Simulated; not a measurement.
# CsC2: one candidate of a structure search

The task: take a trial cell of CsC2 to zero force and stress.

Program: an electronic-structure code. Level of theory: DFT PBE, scalar-relativistic, plane waves, PAW. These are calculated values, not measurements.

**1. The structure to begin with**

Symmetry: Fm-3m, No. 225, cubic system. Conventional cell: a = 6.719 Å, b = 6.719 Å, c = 6.719 Å, α = 90.00°, β = 90.00°, γ = 90.00°. Cs (site symmetry m-3m) has 8 C at 2.91 Å as nearest neighbours. Around C (site symmetry -43m) lie 4 Cs at 2.91 Å.

As a file:

```cif
data_structure
_symmetry_space_group_name_H-M 'P 1'
_symmetry_Int_Tables_number 1
_cell_length_a 4.7507
_cell_length_b 4.7507
_cell_length_c 4.7507
_cell_angle_alpha 60.000
_cell_angle_beta 60.000
_cell_angle_gamma 60.000
_cell_volume 75.82
loop_
_atom_site_label
_atom_site_type_symbol
_atom_site_fract_x
_atom_site_fract_y
_atom_site_fract_z
_atom_site_occupancy
Cs1 Cs 0.00000 0.00000 0.00000 1
C1 C 0.75000 0.75000 0.75000 1
C2 C 0.25000 0.25000 0.25000 1
```

The cell is invented: species swapped into a database cell of LaH2 (Fm-3m, No. 225), with Cs on the La sites and C on the H sites. Its size is a rough estimate.

**2. A first look at the guess**

Input file input.yaml:

```yaml
crystal:
  lattice:
    - [0.0, 3.35926245, 3.35926245]
    - [3.35926245, 0.0, 3.35926245]
    - [3.35926245, 3.35926245, 0.0]
  atoms:
    - { symbol: Cs, position: [0.0, 0.0, 0.0] }
    - { symbol: C, position: [0.75, 0.75, 0.75] }
    - { symbol: C, position: [0.25, 0.25, 0.25] }
basis:
  ecutwfc: 420
kpoints:
  mp_grid: { grid: [4, 4, 4] }
hamiltonian:
  xc: pbe
scf:
  occupations: { method: gaussian, width: 0.1 }
  lower_state_search: "off"
output:
  forces: true
  stress: true
  eigenvalues: true
```

On the command line:

```bash
$ dft run input.yaml --threads 1 --pin off --max-ram 2048MiB --backend cpu --events-out ev --progress --plain --runs-dir out
```

Output, shortened:

```text
[...]
SCF converged after 7 iterations
Free energy (F): -6159.971039 eV
[...]
E sigma→0 (E₀):  -6159.945401 eV
Entropy (-TS):   -0.051276 eV (-17.092 meV/atom)
Fermi energy:    3.548893 eV
[...]
--- Forces (eV/Å), atoms counted from 1 ---
  atom   1  Cs    -0.00000000     0.00000000     0.00000000
  atom   2  C      0.00000000    -0.00000000    -0.00000000
  atom   3  C      0.00000000    -0.00000000    -0.00000000
[...]
--- Stress (GPa, compression-positive) ---
       -1.301566      -0.000000      -0.000000
       -0.000000      -1.301566      -0.000000
       -0.000000       0.000000      -1.301566
  P = ⅓ Tr σ = -1.3016 GPa (-13.016 kbar)
--- Band table (eV; the first three rows and the last of 8) ---
  k-point 0: bands = ["-16.6024", "-5.1895", "-4.0786", "-3.3540", "-3.3540", "-3.3540", "2.4350", "2.4350", "2.4350", "4.7795", "4.7795", "4.7795", "10.0996"]
[...]
```

It took 0.93 s on 1 thread of Arm Neoverse V2, shared host; peak memory 0.29 GiB.

From the probe: pressure -1.3 GPa, largest force 0.00 eV/Å, gap on this mesh none (metal). The coarse relaxation is skipped.

**3. Full relaxation**

input.yaml, as its differences from that of step 2:

```diff
@@ -12,3 +12,3 @@
 kpoints:
-  mp_grid: { grid: [4, 4, 4] }
+  mp_grid: { grid: [12, 12, 12] }
 hamiltonian:
@@ -17,3 +17,2 @@
   occupations: { method: gaussian, width: 0.1 }
-  lower_state_search: "off"
 output:
@@ -22 +21,6 @@
   eigenvalues: true
+relax:
+  adjacent_minimum: "off"
+  f_tol: 0.01
+  max_steps: 80
+  cell: { stress_tol: 0.05 }
```

On the command line:

```bash
$ dft run input.yaml --threads 1 --pin off --max-ram 2048MiB --backend cpu --events-out ev --progress --plain --runs-dir out
```

Output:

```text
Warning: RAYON_NUM_THREADS=1 ignored (pool sized by the plan → 1); use --threads N
Engine: dft, aarch64-unknown-linux-gnu
Pseudopotentials: kind: paw
Pseudopotential: Cs, paw, valence charge 9, recommended cutoff 420 eV (normal), Cs.paw
Pseudopotential: C, paw, valence charge 4, recommended cutoff 420 eV (normal), C.paw
Functional definition: PBE
  parameter kappa = 0.804
  parameter beta = 0.06672455060314922
  exchange = pbe_x(kappa = kappa, mu = beta*pi^2/3)
  correlation = pbe_c(beta = beta)
Crystal: 3 atoms, lattice volume = 75.816 Å³
Basis set: ecut = 420 eV, 1459 PW (Γ), exchange–correlation on 64×64×64 points (8 copies of the dense FFT grid, shifted against one another)
Bands: 13, of which v1, the nominal top of the filled ones, is band 9 counted from 1 (8 counted from 0)
Symmetry: 48 space group operations
Space group: Fm-3m (ITA 225), of the structure as read, at distance tolerance 4.2e-5 Å
k-points: 72 of 1728
Non-local potential: Cs, projectors of the file, l = 0: 3, l = 1: 2, l = 2: 2, l = 3: 2
Non-local potential: C, projectors of the file, l = 0: 2, l = 1: 2, l = 2: 1
PAW form: soft (Blöchl's): semilocal exchange-correlation on the pseudo side does not see the compensation charge
PAW one-centre angular grid: Cs, 194 points (default); XC on 64 Gauss nodes
PAW one-centre angular grid: C, 110 points (default); XC on 64 Gauss nodes
Initial density: superposition of atomic densities (neutral atoms: chi_scale 0, normalization atom), corrected by the library's trained network
Initial wavefunctions: pseudopotential atomic-orbital guess
Functional: x = pbe(κ = 0.804, μ = 0.2195149727645171), c = pbe(β = 0.06672455060314922)
SCF iter   1: F=—  HF=-6159.991543 eV  |F-HF|=—  |Δ(HF+E_count)|=         —  Δρ=1.60e-3  dr2=2.80e-3  ethr=1.77e-3  ⟨swp⟩=6.1  Hψ=5621  notcnv=0
preconditioner: auto → LDOS  [metal: Δε(μ)=0.003 eV  Ē_g=7.282 eV  σ=0.100 eV  W_gap=0.01  n_scr=14 (ndim 8)  ℏωp=16.5 eV  f_vac=0.029  D(μ)=3.86/eV (n_scr^D=26)  β→1.0]
SCF iter   2: F=—  HF=-6159.992032 eV  |F-HF|=—  |Δ(HF+E_count)|=   4.89e-4  Δρ=4.94e-4  dr2=2.96e-4  ethr=1.65e-5  ⟨swp⟩=2.0  Hψ=2431  notcnv=0  defer=2
SCF iter   3: F=—  HF=-6159.992200 eV  |F-HF|=—  |Δ(HF+E_count)|=   1.68e-4  Δρ=1.36e-4  dr2=1.84e-5  ethr=1.74e-6  ⟨swp⟩=2.9  Hψ=1502  notcnv=0  defer=2
SCF iter   4: F=—  HF=-6159.992193 eV  |F-HF|=—  |Δ(HF+E_count)|=   7.20e-6  Δρ=4.95e-5  dr2=2.50e-6  ethr=1.08e-7  ⟨swp⟩=2.4  Hψ=1322  notcnv=0  defer=2
iter 5 did not close the SCF: its close was put off for the readings that it lacked (scf_convergence_deferred on its scf_iter line)
SCF iter   5: F=-6159.992193 eV  HF=-6159.992193 eV  |F-HF|=1.42e-8  |Δ(HF+E_count)|=   4.50e-8  Δρ=8.60e-6  dr2=7.40e-8  ethr=1.47e-8  ⟨swp⟩=2.6  Hψ=1489  notcnv=0  defer=2
SCF iter   6: F=-6159.992193 eV  HF=-6159.992193 eV  |F-HF|=1.87e-10  |Δ(HF+E_count)|=   1.62e-8  Δρ=1.56e-6  dr2=3.24e-9  ethr=4.35e-10  ⟨swp⟩=2.6  Hψ=3589  notcnv=0
SCF 1 converged in 6 iterations: F = -6159.992193 eV  dr2 = 3.24e-9
relax step   1: F+E_penalty+E_count = -6159.99219306 eV  Δ(F+E_penalty+E_count) = +0.000e0 eV  max|allowed force component| = 1.079e-17 eV/Å  Δτ_max = 0.0000 Å  P = -1.315 GPa  Ω = 75.816 Å³  (6 SCF iters, dr2 threshold 1.00e-7 eV, accepted)
Crystal: 3 atoms, lattice volume = 71.308 Å³
Basis set: ecut = 420 eV, 1411 PW (Γ), exchange–correlation on 64×64×64 points (8 copies of the dense FFT grid, shifted against one another)
Initial density: handed on by an earlier stage of this run
Initial wavefunctions: those handed on with the density
iter 1 solved again at ethr=4.21e-5 eV; its pass at ethr=3.10e-3 eV (dr2=7.16e-3 eV) is discarded
SCF iter   1: F=—  HF=-6160.022113 eV  |F-HF|=—  |Δ(HF+E_count)|=         —  Δρ=2.31e-3  dr2=7.03e-3  ethr=4.21e-5  ⟨swp⟩=1.0  Hψ=6628  notcnv=0
preconditioner: auto → LDOS  [metal: Δε(μ)=0.021 eV  Ē_g=7.391 eV  σ=0.100 eV  W_gap=0.12  n_scr=14 (ndim 8)  ℏωp=17.0 eV  f_vac=0.027  D(μ)=3.61/eV (n_scr^D=26)  β→1.0]
SCF iter   2: F=—  HF=-6160.020416 eV  |F-HF|=—  |Δ(HF+E_count)|=   1.70e-3  Δρ=8.44e-4  dr2=1.11e-3  ethr=4.14e-5  ⟨swp⟩=2.0  Hψ=1550  notcnv=0
SCF iter   3: F=—  HF=-6160.020108 eV  |F-HF|=—  |Δ(HF+E_count)|=   3.08e-4  Δρ=1.82e-4  dr2=4.16e-5  ethr=6.51e-6  ⟨swp⟩=2.8  Hψ=1391  notcnv=0
SCF iter   4: F=—  HF=-6160.020101 eV  |F-HF|=—  |Δ(HF+E_count)|=   6.62e-6  Δρ=3.59e-5  dr2=8.40e-7  ethr=2.44e-7  ⟨swp⟩=2.7  Hψ=1554  notcnv=0
SCF iter   5: F=-6160.020102 eV  HF=-6160.020102 eV  |F-HF|=3.44e-9  |Δ(HF+E_count)|=   4.18e-7  Δρ=5.31e-6  dr2=1.94e-8  ethr=1.76e-9  ⟨swp⟩=6.2  Hψ=4570  notcnv=0
SCF 2 converged in 5 iterations: F = -6160.020102 eV  dr2 = 1.94e-8
relax step   2: F+E_penalty+E_count = -6160.02010168 eV  Δ(F+E_penalty+E_count) = -2.791e-2 eV  max|allowed force component| = 1.002e-16 eV/Å  Δτ_max = 0.0000 Å  P = -0.357 GPa  Ω = 71.308 Å³  energy of the carried Pulay correction = +3.612e-3 eV  (5 SCF iters, dr2 threshold 3.00e-7 eV, accepted)
Crystal: 3 atoms, lattice volume = 69.760 Å³
Basis set: ecut = 420 eV, 1363 PW (Γ), exchange–correlation on 64×64×64 points (8 copies of the dense FFT grid, shifted against one another)
iter 1 solved again at ethr=6.43e-6 eV; its pass at ethr=3.10e-3 eV (dr2=1.09e-3 eV) is discarded
SCF iter   1: F=—  HF=-6160.023262 eV  |F-HF|=—  |Δ(HF+E_count)|=         —  Δρ=9.78e-4  dr2=1.26e-3  ethr=6.43e-6  ⟨swp⟩=2.2  Hψ=6502  notcnv=0
preconditioner: auto → LDOS  [metal: Δε(μ)=0.025 eV  Ē_g=7.457 eV  σ=0.100 eV  W_gap=0.14  n_scr=14 (ndim 8)  ℏωp=17.2 eV  f_vac=0.030  D(μ)=3.54/eV (n_scr^D=26)  β→1.0]
SCF iter   2: F=—  HF=-6160.022946 eV  |F-HF|=—  |Δ(HF+E_count)|=   3.16e-4  Δρ=3.69e-4  dr2=2.06e-4  ethr=6.43e-6  ⟨swp⟩=2.0  Hψ=1551  notcnv=0
SCF iter   3: F=—  HF=-6160.022886 eV  |F-HF|=—  |Δ(HF+E_count)|=   5.99e-5  Δρ=7.12e-5  dr2=5.69e-6  ethr=1.21e-6  ⟨swp⟩=2.8  Hψ=1404  notcnv=0
SCF iter   4: F=-6160.022886 eV  HF=-6160.022886 eV  |F-HF|=3.38e-8  |Δ(HF+E_count)|=   2.49e-7  Δρ=1.36e-5  dr2=1.14e-7  ethr=1.76e-9  ⟨swp⟩=4.1  Hψ=5148  notcnv=0
SCF 3 converged in 4 iterations: F = -6160.022886 eV  dr2 = 1.14e-7
relax step   3: F+E_penalty+E_count = -6160.02288572 eV  Δ(F+E_penalty+E_count) = -2.784e-3 eV  max|allowed force component| = 9.714e-17 eV/Å  Δτ_max = 0.0000 Å  P = +0.056 GPa  Ω = 69.760 Å³  energy of the carried Pulay correction = +4.904e-3 eV  (4 SCF iters, dr2 threshold 3.00e-7 eV, accepted)
Crystal: 3 atoms, lattice volume = 69.965 Å³
iter 1 solved again at ethr=1.22e-7 eV; its pass at ethr=3.10e-3 eV (dr2=2.07e-5 eV) is discarded
SCF iter   1: F=—  HF=-6160.022755 eV  |F-HF|=—  |Δ(HF+E_count)|=         —  Δρ=1.34e-4  dr2=2.37e-5  ethr=1.22e-7  ⟨swp⟩=2.0  Hψ=6485  notcnv=0
preconditioner: auto → LDOS  [metal: Δε(μ)=0.022 eV  Ē_g=7.466 eV  σ=0.100 eV  W_gap=0.12  n_scr=14 (ndim 8)  ℏωp=17.2 eV  f_vac=0.032  D(μ)=3.52/eV (n_scr^D=26)  β→1.0]
SCF iter   2: F=—  HF=-6160.022750 eV  |F-HF|=—  |Δ(HF+E_count)|=   4.93e-6  Δρ=4.87e-5  dr2=3.57e-6  ethr=1.22e-7  ⟨swp⟩=2.0  Hψ=1552  notcnv=0
SCF iter   3: F=—  HF=-6160.022748 eV  |F-HF|=—  |Δ(HF+E_count)|=   1.88e-6  Δρ=1.00e-5  dr2=1.19e-7  ethr=2.10e-8  ⟨swp⟩=2.8  Hψ=1410  notcnv=0
SCF iter   4: F=-6160.022748 eV  HF=-6160.022748 eV  |F-HF|=6.38e-10  |Δ(HF+E_count)|=   9.99e-9  Δρ=2.10e-6  dr2=2.79e-9  ethr=4.53e-11  ⟨swp⟩=3.0  Hψ=3966  notcnv=0
SCF 4 converged in 4 iterations: F = -6160.022748 eV  dr2 = 2.79e-9
relax step   4: F+E_penalty+E_count = -6160.02274842 eV  Δ(F+E_penalty+E_count) = +1.373e-4 eV  max|allowed force component| = 7.681e-17 eV/Å  Δτ_max = 0.0000 Å  P = -0.001 GPa  Ω = 69.965 Å³  energy of the carried Pulay correction = +4.732e-3 eV  (4 SCF iters, dr2 threshold 7.70e-9 eV, accepted)
Initial wavefunctions: pseudopotential atomic-orbital guess (no wavefunctions were taken with the density)
iter 1 solved again at ethr=2.61e-7 eV; its pass at ethr=3.10e-3 eV (dr2=4.43e-5 eV) is discarded
SCF iter   1: F=—  HF=-6160.019555 eV  |F-HF|=—  |Δ(HF+E_count)|=         —  Δρ=1.57e-4  dr2=3.11e-6  ethr=2.61e-7  ⟨swp⟩=3.4  Hψ=8755  notcnv=0
preconditioner: auto → LDOS  [metal: Δε(μ)=0.022 eV  Ē_g=7.464 eV  σ=0.100 eV  W_gap=0.13  n_scr=14 (ndim 8)  ℏωp=17.2 eV  f_vac=0.032  D(μ)=3.52/eV (n_scr^D=26)  β→1.0]
SCF iter   2: F=—  HF=-6160.019569 eV  |F-HF|=—  |Δ(HF+E_count)|=   1.48e-5  Δρ=1.34e-5  dr2=5.46e-8  ethr=1.83e-8  ⟨swp⟩=2.0  Hψ=1482  notcnv=0
SCF iter   3: F=—  HF=-6160.019571 eV  |F-HF|=—  |Δ(HF+E_count)|=   1.02e-6  Δρ=2.15e-6  dr2=5.45e-9  ethr=3.21e-10  ⟨swp⟩=2.0  Hψ=1478  notcnv=0
SCF iter   4: F=—  HF=-6160.019571 eV  |F-HF|=—  |Δ(HF+E_count)|=   1.14e-9  Δρ=1.18e-6  dr2=1.19e-9  ethr=3.20e-11  ⟨swp⟩=2.0  Hψ=1453  notcnv=0
SCF iter   5: F=—  HF=-6160.019571 eV  |F-HF|=—  |Δ(HF+E_count)|=  1.28e-10  Δρ=2.19e-7  dr2=3.29e-11  ethr=7.02e-12  ⟨swp⟩=2.7  Hψ=1471  notcnv=0
SCF iter   6: F=-6160.019571 eV  HF=-6160.019571 eV  |F-HF|=9.09e-13  |Δ(HF+E_count)|=  5.46e-12  Δρ=1.79e-8  dr2=1.87e-13  ethr=1.00e-12  ⟨swp⟩=5.6  Hψ=3772  notcnv=0
SCF 5 converged in 6 iterations: F = -6160.019571 eV  dr2 = 1.87e-13
relax step   5: F+E_penalty+E_count = -6160.01957051 eV  Δ(F+E_penalty+E_count) = +3.178e-3 eV  max|allowed force component| = 1.001e-16 eV/Å  Δτ_max = 0.0000 Å  P = -0.086 GPa  Ω = 69.965 Å³  stress off target by 8.62e-2 GPa  SCF on the basis re-selected at this cell (its energy is not comparable with the rows above)  (6 SCF iters)
basis re-selected at this cell: Δ(F+E_penalty+E_count) = +3.178e-3 eV, ΔP = -0.085 GPa vs the last step (what re-selecting the basis moved, of the pressure what is left beyond the Pulay correction that the steps carried, after the strain that the cell walked since its last selection, with what the two solves' SCF thresholds leave and, on support functions, any second-order correction that the steps lacked; it is no measure of the basis error at this ecutwfc). This SCF's stress stands 8.62e-2 GPa from its target on what of the cell is left free (relax.cell.stress_tol is 5.00e-2 GPa) and its largest allowed force component is 1.00e-16 eV/Å (relax.f_tol is 1.00e-2 eV/Å): not within both, so this SCF does not close the relaxation
Crystal: 3 atoms, lattice volume = 69.654 Å³
iter 1 solved again at ethr=2.94e-7 eV; its pass at ethr=3.10e-3 eV (dr2=5.00e-5 eV) is discarded
SCF iter   1: F=—  HF=-6160.019903 eV  |F-HF|=—  |Δ(HF+E_count)|=         —  Δρ=2.06e-4  dr2=5.61e-5  ethr=2.94e-7  ⟨swp⟩=2.0  Hψ=6459  notcnv=0
preconditioner: auto → LDOS  [metal: Δε(μ)=0.024 eV  Ē_g=7.471 eV  σ=0.100 eV  W_gap=0.14  n_scr=14 (ndim 8)  ℏωp=17.2 eV  f_vac=0.031  D(μ)=3.53/eV (n_scr^D=26)  β→1.0]
SCF iter   2: F=—  HF=-6160.019889 eV  |F-HF|=—  |Δ(HF+E_count)|=   1.34e-5  Δρ=7.79e-5  dr2=9.12e-6  ethr=2.94e-7  ⟨swp⟩=2.0  Hψ=1550  notcnv=0
SCF iter   3: F=—  HF=-6160.019886 eV  |F-HF|=—  |Δ(HF+E_count)|=   3.36e-6  Δρ=1.46e-5  dr2=2.34e-7  ethr=5.37e-8  ⟨swp⟩=2.8  Hψ=1404  notcnv=0
SCF iter   4: F=-6160.019886 eV  HF=-6160.019886 eV  |F-HF|=1.48e-9  |Δ(HF+E_count)|=   6.34e-9  Δρ=2.79e-6  dr2=4.75e-9  ethr=1.09e-10  ⟨swp⟩=5.9  Hψ=4400  notcnv=0
SCF 6 converged in 4 iterations: F = -6160.019886 eV  dr2 = 4.75e-9
relax step   6: F+E_penalty+E_count = -6160.01988593 eV  Δ(F+E_penalty+E_count) = -3.154e-4 eV  max|allowed force component| = 1.249e-16 eV/Å  Δτ_max = 0.0000 Å  P = +0.001 GPa  Ω = 69.654 Å³  energy of the carried Pulay correction = +2.325e-4 eV  (4 SCF iters, dr2 threshold 1.86e-8 eV, accepted)
iter 1 solved again at ethr=3.32e-7 eV; its pass at ethr=3.10e-3 eV (dr2=5.65e-5 eV) is discarded
SCF iter   1: F=—  HF=-6160.019625 eV  |F-HF|=—  |Δ(HF+E_count)|=         —  Δρ=1.10e-5  dr2=1.37e-8  ethr=3.32e-7  ⟨swp⟩=3.4  Hψ=8713  notcnv=0
eigensolver tolerance schedule: the retry pair's looser diagonalisation over-reported the residual by 4130.63 of it (diagonalisation noise at 0.80 of the residual, at the tolerance the schedule requests for it); recorded, not acted on — ethr = c·dr2/N_el stays at c = 1.0e-1
preconditioner: auto → LDOS  [metal: Δε(μ)=0.024 eV  Ē_g=7.474 eV  σ=0.100 eV  W_gap=0.13  n_scr=14 (ndim 8)  ℏωp=17.2 eV  f_vac=0.031  D(μ)=3.52/eV (n_scr^D=26)  β→1.0]
SCF iter   2: F=—  HF=-6160.019627 eV  |F-HF|=—  |Δ(HF+E_count)|=   1.70e-6  Δρ=1.02e-6  dr2=4.74e-10  ethr=8.05e-11  ⟨swp⟩=2.3  Hψ=1585  notcnv=0
SCF iter   3: F=-6160.019627 eV  HF=-6160.019627 eV  |F-HF|=2.27e-11  |Δ(HF+E_count)|=  2.46e-10  Δρ=2.01e-7  dr2=2.33e-11  ethr=1.00e-12  ⟨swp⟩=7.7  Hψ=5222  notcnv=0
SCF 7 converged in 3 iterations: F = -6160.019627 eV  dr2 = 2.33e-11
relax step   7: F+E_penalty+E_count = -6160.01962712 eV  Δ(F+E_penalty+E_count) = +2.588e-4 eV  max|allowed force component| = 1.002e-16 eV/Å  Δτ_max = 0.0000 Å  P = -0.003 GPa  Ω = 69.654 Å³  stress off target by 2.87e-3 GPa  SCF on the basis re-selected at this cell (its energy is not comparable with the rows above)  (3 SCF iters)
basis re-selected at this cell: Δ(F+E_penalty+E_count) = +2.588e-4 eV, ΔP = -0.004 GPa vs the last step (what re-selecting the basis moved, of the pressure what is left beyond the Pulay correction that the steps carried, after the strain that the cell walked since its last selection, with what the two solves' SCF thresholds leave and, on support functions, any second-order correction that the steps lacked; it is no measure of the basis error at this ecutwfc). This SCF's stress stands 2.87e-3 GPa from its target on what of the cell is left free (relax.cell.stress_tol is 5.00e-2 GPa) and its largest allowed force component is 1.00e-16 eV/Å (relax.f_tol is 1.00e-2 eV/Å): within both
SCF converged after 3 iterations
Free energy (F): -6160.019627 eV
Harris-Foulkes:  -6160.019627 eV  (|F-HF|=2.27e-11)
Internal energy: -6160.002022 eV  (E = F + TS)
E sigma→0 (E₀):  -6160.010825 eV
Entropy (-TS):   -0.017605 eV (-5.868 meV/atom)
Fermi energy:    4.415511 eV
--- Per-component energies (eV) ---
  E_band       = -45.513008
  E_kinetic    = 293.723655
  E_local      = -399.391898  (includes V_loc(G=0)·N_el)
  E_nonlocal   = 88.591689
  E_hartree    = 117.866585
  E_xc         = -262.467838
  E_vxc        = -234.984261  (∫ρ·V_xc dr)
  E_paw        = -5261.470693  (= ΣΔE_a)
  E_vpaw       = -29.185306  (= ΣTr[D̂ρ^β])
  E_aug_tail   = 0.000001  (compensation charges beyond the density's cutoff)
  E_ewald      = -736.853523
  E_smearing   = -0.017605  (= −TS)
  E_closure    = 0.000000  (closes the sum)
  Σ components = -6160.019627   (vs F -6160.019627, Δ=0.00e0)
--- Forces (eV/Å), atoms counted from 1 ---
  atom   1  Cs    -0.00000000     0.00000000     0.00000000
  atom   2  C     -0.00000000    -0.00000000    -0.00000000
  atom   3  C      0.00000000     0.00000000     0.00000000
  max |Σ_I F_I| component: 9.40e-18 eV/Å
--- Stress (GPa, compression-positive) ---
       -0.002866      -0.000000      -0.000000
       -0.000000      -0.002866      -0.000000
       -0.000000      -0.000000      -0.002866
  P = ⅓ Tr σ = -0.0029 GPa (-0.029 kbar)
--- Band table (eV; the first three rows and the last of 72) ---
  k-point 0: bands = ["-15.9373", "-4.4779", "-3.2670", "-2.6315", "-2.6315", "-2.6315", "2.9818", "2.9818", "2.9818", "5.6338", "5.6338", "5.6338", "11.2439"]
  k-point 1: bands = ["-15.9286", "-4.6159", "-3.3228", "-2.6491", "-2.6491", "-2.4829", "3.0334", "3.0334", "3.1343", "5.5563", "5.5975", "5.5975", "11.3407"]
  k-point 2: bands = ["-15.9048", "-4.9152", "-3.5027", "-2.6959", "-2.6959", "-2.1053", "3.1710", "3.1710", "3.5340", "5.3641", "5.5123", "5.5123", "11.5325"]
  k-point 71: bands = ["-15.7596", "-5.3653", "-5.3653", "-3.2589", "-1.3633", "-1.3633", "3.3717", "4.2047", "5.1077", "5.1077", "5.3625", "5.5991", "10.8014"]
--- Relaxed structure (5 steps of the walk, 5 accepted, 2 SCFs on fresh bases) ---
  F+E_penalty+E_count = -6160.01962712 eV   max|allowed force component| = 1.002e-16 eV/Å   (the final SCF, on the basis selected at the relaxed cell)
  cell:  # Å, volume = 69.6544 Å³
    - [3.152761445354146e-34, 3.2656741226071135, 3.2656741226071135]
    - [3.2656741226071135, 3.817548265270992e-34, 3.2656741226071135]
    - [3.2656741226071135, 3.2656741226071135, 9.103996749400166e-34]
  atoms:
    - { symbol: Cs, position: [-6.244178587842434e-34, 4.61877860235668e-34, 4.5543299501459e-34] }
    - { symbol: C, position: [0.75, 0.75, 0.75] }
    - { symbol: C, position: [0.25, 0.25, 0.25] }
```

It took 31 s on 1 thread of Arm Neoverse V2, shared host; peak memory 0.38 GiB.

The steps of the relaxation:

```csv
step,E - E(step 1) (eV/cell),largest force component (eV/Å),pressure (GPa),volume (Å³)
1,0.0000,0.0000,-1.31,75.82
2,-0.0279,0.0000,-0.36,71.31
3,-0.0307,0.0000,0.06,69.76
4,-0.0306,0.0000,0.00,69.96
5,-0.0274,0.0000,-0.09,69.96
6,-0.0277,0.0000,0.00,69.65
7,-0.0274,0.0000,0.00,69.65
```

Step 1 is the start. Steps 5, 7 each repeat the geometry before them on a plane-wave basis chosen anew, so the energy can jump there without any move.

Lengths and angles in the start's conventional setting:

|  | before | after | change |
| --- | --- | --- | --- |
| a (Å) | 6.719 | 6.531 | -2.8 % |
| b (Å) | 6.719 | 6.531 | -2.8 % |
| c (Å) | 6.719 | 6.531 | -2.8 % |
| volume (Å³/atom) | 25.27 | 23.22 | -8.1 % |
| shortest distance (Å) | 2.909 | 2.828 | -2.8 % |
| space group (0.01 Å) | Fm-3m | Fm-3m | same |

Forces and stress were held to the start's 48 operations: a distortion of lower symmetry was not tested.

[end of part 1 of 2]
